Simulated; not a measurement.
# GaAs+ (quartet): one geometry, many settings at distance Ga1–As2 = 9.290 Å

What do other methods and options give for GaAs+ (quartet) at this geometry, and how long do they take?

Computed with an electronic-structure code, Gaussian basis. Level: the settings change from run to run.

18 further runs of the same task are left out: 1 for a known fault of the program, 15 that didn't finish, 2 set aside as unsound or not needed. Runs told in other sessions of the task aren't counted.

**1. The system**

The geometry derives from a PBE0/def2-TZVP stationary point (not a proven minimum). One bond is set to the value named and the two fragments are kept rigid. No spin-orbit coupling is included. The filled d shell of Ga, As may be among the frozen orbitals whatever the setting's name suggests.

2 atoms, charge 1, spin multiplicity 4.

Atoms are counted from 1 here; the program's logs count them from 0.

No contacts short enough for the rule that draws bonds.

**2. CCSDT(Q)/B on ROHF/cc-pVDZ**

in.yaml reads:

```yaml
crystal:
  periodic: [false, false, false]
  atoms:
    - {symbol: Ga, position_ang: [0.000000, 0.000000, 0.000000]}
    - {symbol: As, position_ang: [0.000000, 0.000000, 9.290000]}
basis:
  gaussian: {orbitals: cc-pVDZ}
total_charge: 1
magnetization: {spin_polarized: false, initial_magnetization: 3}
correlation: {method: ccsdt_q_b, electrons: outside_noble_gas}
scf: {lower_state_search: light}
```

Started as:

```console
$ dft run in.yaml --threads 1 --pin off --events-out ev --progress --plain --max-ram 2393MiB
```

The program printed:

```text
Functional definition: HF
  name "HF"
  cite "Fock, Z. Phys. 61, 126 (1930) doi:10.1007/BF01340294"
  parent pbe
  exchange = exact_x
  correlation = 0
974 factors; integrals over basis functions are off by at most 4.2e-8 eV
mean field evaluation 1: about -113121.7772 eV, gradient 6.5e0 eV
mean field evaluation 2: about -113121.7794 eV, gradient 6.5e0 eV
mean field evaluation 4: about -113121.7805 eV, gradient 5.6e0 eV
mean field evaluation 8: about -113121.9353 eV, gradient 2.9e-1 eV
mean field evaluation 16: about -113121.7772 eV, gradient 6.5e0 eV
mean field -113121.93953339 eV, -4157.1546010474 hartree, gradient 3.8e-6 eV, S^2 3.750000; 0 other end points of the search recorded, 0 dependent functions left out
mean field evaluation 32: about -113121.9573 eV, gradient 4.2e-1 eV
28 core orbitals not correlated: weight in the atoms' cores, before any rotation towards them, 1.000 or more for the frozen orbitals, at most 0.000 for the correlated occupied ones
reference -113121.93953339 eV, -4157.1546010474 hartree; 5, 2 occupied and 21, 24 virtual orbitals, 974 factors
second order -2.14144127 eV of doubles, -0.00054647 eV of singles
cycle   1  -2.66467414 eV  change   -5.2e-1 eV  update   6.6e-2
cycle   2  -2.89941066 eV  change   -2.3e-1 eV  update   2.5e-2
cycle   3  -2.90831223 eV  change   -8.9e-3 eV  update   3.8e-3
cycle   4  -2.90794561 eV  change    3.7e-4 eV  update   4.1e-4
cycle   5  -2.90740244 eV  change    5.4e-4 eV  update   8.7e-5
cycle   6  -2.90755994 eV  change   -1.6e-4 eV  update   1.8e-5
cycle   7  -2.90751199 eV  change    4.8e-5 eV  update   6.2e-6
cycle   8  -2.90751760 eV  change   -5.6e-6 eV  update   1.5e-6
cycle   9  -2.90752155 eV  change   -4.0e-6 eV  update   5.1e-7
cycle  10  -2.90752106 eV  change    4.9e-7 eV  update   1.7e-7
perturbative correction -0.00157649 eV, -0.0000579348 hartree
Total energy: -113124.84863094 eV, -4157.2615084105 hartree
```

It took 5 s on 1 thread of Arm Neoverse V1, shared host.

From the report: correlation -2.9091 eV; T1 0.003; largest double amplitude 0.10.

**3. MP2 on UHF/cc-pVDZ**

in.yaml reads:

```yaml
crystal:
  periodic: [false, false, false]
  atoms:
    - {symbol: Ga, position_ang: [0.000000, 0.000000, 0.000000]}
    - {symbol: As, position_ang: [0.000000, 0.000000, 9.290000]}
basis:
  gaussian: {orbitals: cc-pVDZ}
total_charge: 1
magnetization: {spin_polarized: true, initial_magnetization: 3}
correlation: {method: mp2, electrons: valence}
```

The command is unchanged.

The program printed:

```text
Functional definition: HF
  name "HF"
  cite "Fock, Z. Phys. 61, 126 (1930) doi:10.1007/BF01340294"
  parent pbe
  exchange = exact_x
  correlation = 0
650 factors; integrals over basis functions are off by at most 5.3e-5 eV
mean field evaluation 1: about -113121.6546 eV, gradient 6.3e0 eV
mean field evaluation 2: about -113121.6584 eV, gradient 6.2e0 eV
mean field evaluation 4: about -113121.9581 eV, gradient 4.2e-1 eV
mean field evaluation 8: about -113121.9602 eV, gradient 1.7e-6 eV
mean field -113121.96019888 eV, -4157.1553604903 hartree, gradient 2.2e-6 eV, S^2 3.750728; 0 other end points of the search recorded, 0 dependent functions left out
18 core orbitals not correlated: weight in the atoms' cores, before any rotation towards them, 1.000 or more for the frozen orbitals, at most 0.000 for the correlated occupied ones
reference -113121.96019888 eV, -4157.1553604903 hartree; 15, 12 occupied and 21, 24 virtual orbitals, 650 factors
second order -2.91324464 eV of doubles, -0.00000000 eV of singles
Total energy: -113124.87344352 eV, -4157.2624202561 hartree
```

Run time: 1.1 s. Hardware: 1 thread of Arm Neoverse V1, shared host.

From the report: ⟨S²⟩ of the determinant 3.751 (pure quartet: 3.75).

**4. HF (ROHF)/cc-pVDZ**

Changes to in.yaml since step 3:

```diff
@@ -8,3 +8,5 @@
 total_charge: 1
-magnetization: {spin_polarized: true, initial_magnetization: 3}
-correlation: {method: mp2, electrons: valence}
+magnetization: {spin_polarized: false, initial_magnetization: 3}
+hamiltonian: {xc: hf}
+accuracy: high
+output: {forces: true, orbitals: {seedname: orbitals}}
```

Launched as before.

The program printed:

```text
Functional definition: HF
  name "HF"
  cite "Fock, Z. Phys. 61, 126 (1930) doi:10.1007/BF01340294"
  parent pbe
  exchange = exact_x
  correlation = 0
895 factors; integrals over basis functions are off by at most 4.5e-9 eV
mean field evaluation 1: about -113121.7723 eV, gradient 6.5e0 eV
mean field evaluation 2: about -113121.7794 eV, gradient 6.5e0 eV
mean field evaluation 4: about -113121.7807 eV, gradient 5.6e0 eV
mean field evaluation 8: about -113121.9349 eV, gradient 3.0e-1 eV
mean field evaluation 16: about -113121.9395 eV, gradient 1.2e-8 eV
mean field -113121.93953353 eV, -4157.1546010525 hartree, gradient 7.0e-9 eV, S^2 3.750000; 0 other end points of the search recorded, 0 dependent functions left out
the calculation of the forces begins
reference -113121.93953353 eV, -4157.1546010525 hartree; 33, 30 occupied and 21, 24 virtual orbitals, 895 factors
Total energy: -113121.93953353 eV, -4157.1546010525 hartree
Atom 0 at     0.000000     0.000000     0.000000 Å, force     0.000000     0.000000     0.000991 eV/Å
Atom 1 at     0.000000     0.000000     9.290000 Å, force     0.000000     0.000000    -0.000991 eV/Å
Dipole moment:    -0.000000    -0.000000    -4.762772 e Å
```

Run time: 2.5 s. Hardware: 1 thread of Arm Neoverse V1, shared host.

**5. HF (UHF)/aug-cc-pVDZ**

in.yaml reads:

```yaml
crystal:
  periodic: [false, false, false]
  atoms:
    - {symbol: Ga, position_ang: [0.000000, 0.000000, 0.000000]}
    - {symbol: As, position_ang: [0.000000, 0.000000, 9.290000]}
basis:
  gaussian: {orbitals: aug-cc-pVDZ}
total_charge: 1
magnetization: {spin_polarized: true, initial_magnetization: 3}
hamiltonian: {xc: hf}
scf: {lower_state_search: off}
output: {orbitals: {seedname: orbitals}}
```

Same command.

The program printed:

```text
Functional definition: HF
  name "HF"
  cite "Fock, Z. Phys. 61, 126 (1930) doi:10.1007/BF01340294"
  parent pbe
  exchange = exact_x
  correlation = 0
these checks for a lower state are left out or cut short: stability, starts, cluster_reference, orbital_swaps, neighbouring_geometries, increment
838 factors; integrals over basis functions are off by at most 9.8e-5 eV
mean field evaluation 1: about -113121.7008 eV, gradient 6.6e0 eV
mean field evaluation 2: about -113121.7008 eV, gradient 6.6e0 eV
mean field evaluation 4: about -113122.0066 eV, gradient 4.3e-1 eV
mean field evaluation 8: about -113122.0097 eV, gradient 3.0e-6 eV
mean field -113122.00969919 eV, -4157.1571795932 hartree, gradient 3.0e-6 eV, S^2 3.750863; 0 other end points of the search recorded, 0 dependent functions left out
reference -113122.00969919 eV, -4157.1571795932 hartree; 33, 30 occupied and 39, 42 virtual orbitals, 838 factors
Total energy: -113122.00969919 eV, -4157.1571795932 hartree
Checks for a lower state left out: stability, starts, cluster_reference, orbital_swaps, neighbouring_geometries, increment
```

It took 1.5 s on 1 thread of Arm Neoverse V1, shared host.

From the report: ⟨S²⟩ of the determinant 3.751 (pure quartet: 3.75).

**6. MP2 on ROHF/6-31G**

in.yaml reads:

```yaml
crystal:
  periodic: [false, false, false]
  atoms:
    - {symbol: Ga, position_ang: [0.000000, 0.000000, 0.000000]}
    - {symbol: As, position_ang: [0.000000, 0.000000, 9.290000]}
basis:
  gaussian: {orbitals: 6-31G}
total_charge: 1
magnetization: {spin_polarized: false, initial_magnetization: 3}
correlation: {method: mp2, electrons: outside_noble_gas}
scf: {lower_state_search: off}
```

The command is unchanged.

The program printed, shortened:

```text
Functional definition: HF
  name "HF"
  cite "Fock, Z. Phys. 61, 126 (1930) doi:10.1007/BF01340294"
  parent pbe
[...]
500 factors; integrals over basis functions are off by at most 6.2e-4 eV
[...]
mean field -113105.67978205 eV, -4156.5570662069 hartree, gradient 1.1e-6 eV, S^2 3.750000; 0 other end points of the search recorded, 0 dependent functions left out
28 core orbitals not correlated: weight in the atoms' cores, before any rotation towards them, 1.000 or more for the frozen orbitals, at most 0.000 for the correlated occupied ones
reference -113105.67978205 eV, -4156.5570662069 hartree; 5, 2 occupied and 25, 28 virtual orbitals, 500 factors
second order -0.98001851 eV of doubles, -0.00672679 eV of singles
Total energy: -113106.66652735 eV, -4156.5933284278 hartree
Checks for a lower state left out: stability, starts, cluster_reference, orbital_swaps, neighbouring_geometries, increment
```

Run time: 0.69 s. Hardware: 1 thread of Arm Neoverse V1, shared host.

**7. The runs in one table**

Where basis and cores are those of an earlier FCI/cc-pVDZ run (-113124.8491 eV), and the records show the same count of frozen orbitals and kind of state, the miss against it is given; a blank cell means that this couldn't be shown.

```csv
level,correlated,functions,energy (eV),from FCI (meV),time
CCSDT(Q)/B on ROHF/cc-pVDZ,outside noble gas,54,-113124.8486,0.5,5 s
MP2 on UHF/cc-pVDZ,valence,54,-113124.8734,,1.1 s
HF (ROHF)/cc-pVDZ,,54,-113121.9395,2909.6,2.5 s
HF (UHF)/aug-cc-pVDZ,,72,-113122.0097,,1.5 s
MP2 on ROHF/6-31G,outside noble gas,58,-113106.6665,,0.69 s
```

**8. Outcome**

```
quantity                            value
    runs                                5
quickest        MP2 on ROHF/6-31G, 0.69 s
 slowest  CCSDT(Q)/B on ROHF/cc-pVDZ, 5 s
```

In words: Total energies in different bases, with other cores or another treatment of relativity can't be set against each other. «valence» and «outside noble gas» are the program's key words; the logs give how many orbitals each freezes, and for Ga to Kr the 3d shell needn't follow the word's plain sense. CCSDT(Q)/B on ROHF/cc-pVDZ took 7 times as long as MP2 on ROHF/6-31G; the jobs differ in more than the method. Hartree-Fock, CASSCF and CASCI lack dynamic correlation by design.
